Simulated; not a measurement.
# C3H11NSi: a spread of methods and bases, part 2 of 2

Gaussian basis; the settings change from run to run.

**8. PBEsol/6-31G**

Set apart from the defaults: a grid of angular degree 11, high accuracy, the search for lower states set to full.

in.yaml reads:

```yaml
crystal:
  periodic: [false, false, false]
  atoms:
    - {symbol: C, position_ang: [-0.937972, 0.651786, -1.400876]}
    - {symbol: Si, position_ang: [-0.056838, 0.035104, 0.138296]}
    - {symbol: C, position_ang: [1.684635, 0.715983, 0.145969]}
    - {symbol: C, position_ang: [-0.062180, -1.834686, 0.122927]}
    - {symbol: N, position_ang: [-0.798794, 0.530673, 1.620656]}
    - {symbol: H, position_ang: [-0.434604, 0.314326, -2.311906]}
    - {symbol: H, position_ang: [-1.969000, 0.288407, -1.436657]}
    - {symbol: H, position_ang: [-0.971082, 1.744785, -1.424545]}
    - {symbol: H, position_ang: [2.220461, 0.433239, -0.764171]}
    - {symbol: H, position_ang: [2.247159, 0.340762, 1.004095]}
    - {symbol: H, position_ang: [1.682095, 1.808813, 0.197105]}
    - {symbol: H, position_ang: [0.487134, -2.234194, 0.978630]}
    - {symbol: H, position_ang: [0.398968, -2.220861, -0.790103]}
    - {symbol: H, position_ang: [-1.082279, -2.227801, 0.164889]}
    - {symbol: H, position_ang: [-0.745529, 1.495346, 1.907396]}
    - {symbol: H, position_ang: [-1.685173, 0.135618, 1.892497]}
basis:
  gaussian: {orbitals: 6-31G, final_grid: {core_spheres: 5, valence_spheres: 4, degree: 11}}
hamiltonian: {xc: {name: PBEsol}}
accuracy: high
scf: {lower_state_search: full}
output: {forces: true}
```

On the command line:

```bash
$ dft run in.yaml --threads 8 --pin off --events-out ev --progress --plain --max-ram 18278MiB
```

The program printed:

```text
Functional definition: PBEsol
  name "PBEsol"
  cite "Perdew et al., Phys. Rev. Lett. 100, 136406 (2008) doi:10.1103/PhysRevLett.100.136406"
  cite "Perdew, Burke & Ernzerhof, Phys. Rev. Lett. 77, 3865 (1996) doi:10.1103/PhysRevLett.77.3865"
  parent pbesol
  exchange = pbesol_x
  correlation = pbesol_c
1984 factors; integrals over basis functions are off by at most 3.9e-9 eV
mean field evaluation 1: about -12590.6288 eV, gradient 9.6e1 eV
mean field evaluation 2: about -12590.6100 eV, gradient 9.6e1 eV
mean field evaluation 4: about -12610.4628 eV, gradient 1.9e1 eV
mean field evaluation 8: about -12611.3155 eV, gradient 2.1e-1 eV
mean field evaluation 16: about -12611.3157 eV, gradient 3.5e-6 eV
mean field -12611.31572686 eV, -463.4573047052 hartree, gradient 4.9e-8 eV, S^2 0.000000; 0 other end points of the search recorded, 0 dependent functions left out
the calculation of the forces begins
reference -12611.31572764 eV, -463.4573047338 hartree; 25, 25 occupied and 46, 46 virtual orbitals, 1984 factors
Total energy: -12611.31572764 eV, -463.4573047338 hartree
Atom 0 at    -0.937972     0.651786    -1.400876 Å, force    -0.065236     0.046229    -0.026935 eV/Å
Atom 1 at    -0.056838     0.035104     0.138296 Å, force     0.642172    -0.438151    -0.858906 eV/Å
Atom 2 at     1.684635     0.715983     0.145969 Å, force     0.028097     0.013663     0.005164 eV/Å
Atom 3 at    -0.062180    -1.834686     0.122927 Å, force    -0.003790    -0.029975     0.008554 eV/Å
Atom 4 at    -0.798794     0.530673     1.620656 Å, force    -0.534460     0.366744     0.689660 eV/Å
Atom 5 at    -0.434604     0.314326    -2.311906 Å, force     0.182109    -0.120183    -0.442691 eV/Å
Atom 6 at    -1.969000     0.288407    -1.436657 Å, force    -0.413248    -0.150035    -0.000190 eV/Å
Atom 7 at    -0.971082     1.744785    -1.424545 Å, force    -0.009732     0.440304     0.006551 eV/Å
Atom 8 at     2.220461     0.433239    -0.764171 Å, force     0.260350    -0.068625    -0.363525 eV/Å
Atom 9 at     2.247159     0.340762     1.004095 Å, force     0.225581    -0.165518     0.376751 eV/Å
Atom 10 at     1.682095     1.808813     0.197105 Å, force    -0.036554     0.474081     0.025738 eV/Å
Atom 11 at     0.487134    -2.234194     0.978630 Å, force     0.233991    -0.157117     0.373657 eV/Å
Atom 12 at     0.398968    -2.220861    -0.790103 Å, force     0.161218    -0.215881    -0.365398 eV/Å
Atom 13 at    -1.082279    -2.227801     0.164889 Å, force    -0.455464    -0.134193     0.021005 eV/Å
Atom 14 at    -0.745529     1.495346     1.907396 Å, force     0.245593     0.586547     0.278368 eV/Å
Atom 15 at    -1.685173     0.135618     1.892497 Å, force    -0.460627    -0.447891     0.272196 eV/Å
Dipole moment:    -0.160827     0.111845    -0.048038 e Å
```

Wall time 0.9 s (8 threads of Arm Neoverse V2, shared host).

Largest force 1.158 eV/Å, dipole 0.97 D.

**9. r2SCAN50/ANO-RCC-VTZP**

Edit in.yaml of step 8 so:

```diff
@@ -20,6 +20,4 @@
 basis:
-  gaussian: {orbitals: 6-31G, final_grid: {core_spheres: 5, valence_spheres: 4, degree: 11}}
-hamiltonian: {xc: {name: PBEsol}}
-accuracy: high
-scf: {lower_state_search: full}
+  gaussian: {orbitals: ANO-RCC-VTZP}
+hamiltonian: {xc: {name: r2SCAN50}}
 output: {forces: true}
```

Same command.

The program printed:

```text
Functional definition: r2SCAN50
  name "r2SCAN50"
  cite "Bursch, Neugebauer, Ehlert & Grimme, J. Chem. Phys. 156, 134105 (2022) doi:10.1063/5.0086040"
  cite "Furness, Kaplan, Ning, Perdew & Sun, J. Phys. Chem. Lett. 11, 8208 (2020) doi:10.1021/acs.jpclett.0c02405"
  cite "Furness, Kaplan, Ning, Perdew & Sun, J. Phys. Chem. Lett. 11, 9248 (2020) doi:10.1021/acs.jpclett.0c03077"
  parent r2scan
  parameter a = 0.5
  parameter k0 = 0.174
  parameter k1 = 0.065
  parameter a1 = 4.9479
  exchange = (1 - a)*r2scan_x(k0 = k0, k1 = k1, a1 = a1) + a*exact_x
  correlation = r2scan_c
2083 factors; their error is unknown
mean field evaluation 1: about -12665.4498 eV, gradient 7.3e1 eV
mean field evaluation 2: about -12668.8001 eV, gradient 5.9e1 eV
mean field evaluation 4: about -12676.4972 eV, gradient 2.0e0 eV
mean field evaluation 8: about -12676.5059 eV, gradient 9.5e-2 eV
mean field evaluation 16: about -12676.6699 eV, gradient 1.0e-4 eV
mean field -12676.66989940 eV, -465.8590262475 hartree, gradient 2.4e-5 eV, S^2 0.000000; 0 other end points of the search recorded, 0 dependent functions left out
the calculation of the forces begins
reference -12676.66991384 eV, -465.8590267780 hartree; 25, 25 occupied and 283, 283 virtual orbitals, 2083 factors
Total energy: -12676.66991384 eV, -465.8590267780 hartree
Relativity: scalar
Atom 0 at    -0.937972     0.651786    -1.400876 Å, force    -0.069838     0.048400    -0.086275 eV/Å
Atom 1 at    -0.056838     0.035104     0.138296 Å, force    -0.001043    -0.000570     0.071367 eV/Å
Atom 2 at     1.684635     0.715983     0.145969 Å, force     0.111424     0.044971    -0.004168 eV/Å
Atom 3 at    -0.062180    -1.834686     0.122927 Å, force    -0.001938    -0.120014    -0.005643 eV/Å
Atom 4 at    -0.798794     0.530673     1.620656 Å, force    -0.242819     0.169478    -0.025230 eV/Å
Atom 5 at    -0.434604     0.314326    -2.311906 Å, force    -0.146118     0.098052     0.283166 eV/Å
Atom 6 at    -1.969000     0.288407    -1.436657 Å, force     0.308665     0.107796     0.010840 eV/Å
Atom 7 at    -0.971082     1.744785    -1.424545 Å, force     0.010841    -0.326686     0.007091 eV/Å
Atom 8 at     2.220461     0.433239    -0.764171 Å, force    -0.162270     0.083793     0.272687 eV/Å
Atom 9 at     2.247159     0.340762     1.004095 Å, force    -0.171273     0.113000    -0.259747 eV/Å
Atom 10 at     1.682095     1.808813     0.197105 Å, force    -0.004375    -0.326811    -0.011630 eV/Å
Atom 11 at     0.487134    -2.234194     0.978630 Å, force    -0.166009     0.122155    -0.258774 eV/Å
Atom 12 at     0.398968    -2.220861    -0.790103 Å, force    -0.137636     0.117284     0.273780 eV/Å
Atom 13 at    -1.082279    -2.227801     0.164889 Å, force     0.302962     0.122389    -0.009154 eV/Å
Atom 14 at    -0.745529     1.495346     1.907396 Å, force    -0.044457    -0.457701    -0.132680 eV/Å
Atom 15 at    -1.685173     0.135618     1.892497 Å, force     0.413885     0.204464    -0.125632 eV/Å
Dipole moment:    -0.126391     0.087622    -0.013437 e Å
```

It took 12 s on 8 threads of Arm Neoverse V2, shared host; peak memory 1.7 GiB.

Largest force 0.479 eV/Å, dipole 0.74 D.

**10. r2SCAN0/x2c-TZVPPall**

This run has atoms shaken by 0.08 Å.

in.yaml reads:

```yaml
crystal:
  periodic: [false, false, false]
  atoms:
    - {symbol: C, position_ang: [-0.804669, 0.636688, -1.362362]}
    - {symbol: Si, position_ang: [-0.020320, 0.030905, 0.177160]}
    - {symbol: C, position_ang: [1.614522, 0.728405, 0.239223]}
    - {symbol: C, position_ang: [-0.127484, -1.696283, 0.209805]}
    - {symbol: N, position_ang: [-0.770528, 0.544759, 1.641558]}
    - {symbol: H, position_ang: [-0.319180, 0.238119, -2.462164]}
    - {symbol: H, position_ang: [-2.010951, 0.213035, -1.412449]}
    - {symbol: H, position_ang: [-0.969916, 1.643926, -1.326824]}
    - {symbol: H, position_ang: [2.187417, 0.473693, -0.789420]}
    - {symbol: H, position_ang: [2.279859, 0.332714, 1.018814]}
    - {symbol: H, position_ang: [1.635290, 1.676238, 0.115433]}
    - {symbol: H, position_ang: [0.466340, -2.433350, 1.126757]}
    - {symbol: H, position_ang: [0.426899, -2.192988, -0.767255]}
    - {symbol: H, position_ang: [-1.107446, -2.287457, 0.070536]}
    - {symbol: H, position_ang: [-0.734952, 1.588313, 1.852374]}
    - {symbol: H, position_ang: [-1.688439, 0.201407, 1.952084]}
basis:
  gaussian: {orbitals: x2c-TZVPPall}
hamiltonian: {xc: {name: r2SCAN0}}
```

Launched as before.

The program printed:

```text
Functional definition: r2SCAN0
  name "r2SCAN0"
  cite "Bursch, Neugebauer, Ehlert & Grimme, J. Chem. Phys. 156, 134105 (2022) doi:10.1063/5.0086040"
  cite "Furness, Kaplan, Ning, Perdew & Sun, J. Phys. Chem. Lett. 11, 8208 (2020) doi:10.1021/acs.jpclett.0c02405"
  cite "Furness, Kaplan, Ning, Perdew & Sun, J. Phys. Chem. Lett. 11, 9248 (2020) doi:10.1021/acs.jpclett.0c03077"
  parent r2scan
  parameter a = 0.25
  parameter k0 = 0.174
  parameter k1 = 0.065
  parameter a1 = 4.9479
  exchange = (1 - a)*r2scan_x(k0 = k0, k1 = k1, a1 = a1) + a*exact_x
  correlation = r2scan_c
1646 factors; their error is unknown
mean field evaluation 1: about -12657.0934 eV, gradient 8.7e1 eV
mean field evaluation 2: about -12648.6385 eV, gradient 1.0e2 eV
mean field evaluation 4: about -12673.6458 eV, gradient 4.2e0 eV
mean field evaluation 8: about -12673.6888 eV, gradient 5.5e-2 eV
mean field evaluation 16: about -12673.6931 eV, gradient 1.1e-4 eV
mean field -12673.69309747 eV, -465.7496307944 hartree, gradient 1.1e-5 eV, S^2 0.000000; 0 other end points of the search recorded, 0 dependent functions left out
reference -12673.69310885 eV, -465.7496312126 hartree; 25, 25 occupied and 295, 295 virtual orbitals, 1646 factors
Total energy: -12673.69310885 eV, -465.7496312126 hartree
Relativity: scalar
```

It took 3.6 s on 8 threads of Arm Neoverse V2, shared host; peak memory 0.81 GiB.

**11. All runs side by side**

| level | charge | multiplicity | geometry | functions | energy (eV) | time |
| --- | --- | --- | --- | --- | --- | --- |
| B97M-V/def2-mTZVPP | 0 | 1 | relaxed, point charge | 163 | -12659.743 | 2.9 s |
| r2SCAN50/aug-cc-pVDZ | 0 | 1 | relaxed, point charge | 218 | -12660.013 | 9 s |
| B2GP-PLYP/cc-pVTZ-DK | 0 | 1 | shaken | 308 | -12668.262 | 6 s |
| B2GP-PLYP/cc-pVTZ-DK | 0 | 1 | relaxed | 308 | -12671.018 | 17 s |
| wB97/cc-pVTZ | 0 | 1 | relaxed, point charge | 308 | -12661.307 | 4.1 s |
| LC-wPBE/cc-pVDZ | 0 | 1 | shaken | 129 | -12644.098 | 1.5 s |
| PBEsol/6-31G | 0 | 1 | relaxed | 71 | -12611.316 | 0.9 s |
| r2SCAN50/ANO-RCC-VTZP | 0 | 1 | relaxed | 308 | -12676.670 | 12 s |
| r2SCAN0/x2c-TZVPPall | 0 | 1 | shaken | 320 | -12673.693 | 3.6 s |

**12. Results**

What follows sums up all 2 parts.

| quantity | value |
| --- | --- |
| runs | 9 |
| quickest | PBEsol/6-31G, 0.9 s |
| slowest | B2GP-PLYP/cc-pVTZ-DK, 17 s |
| spread of total energies, same state and geometry | 65.4 eV |
| dipole, same state and geometry | 0.74 to 0.97 D |

Run time spans a factor of 18, from PBEsol/6-31G to B2GP-PLYP/cc-pVTZ-DK. The jobs differ in tasks and options as well as level. Total energies at one charge and spin differ by 65 eV between levels, so only differences within one level mean anything. Some of these runs are scalar-relativistic and others not, which shifts the totals of all-electron atoms past neon by eV; core potentials, where a basis has them, take the core out of the total altogether. At the PBE0-D4/def2-TZVP geometry and in the same state, runs without warnings or point charges leave forces up to 1.16 eV/Å (PBEsol/6-31G). At that geometry and state the dipole changes by 31 % between the lowest and highest value.
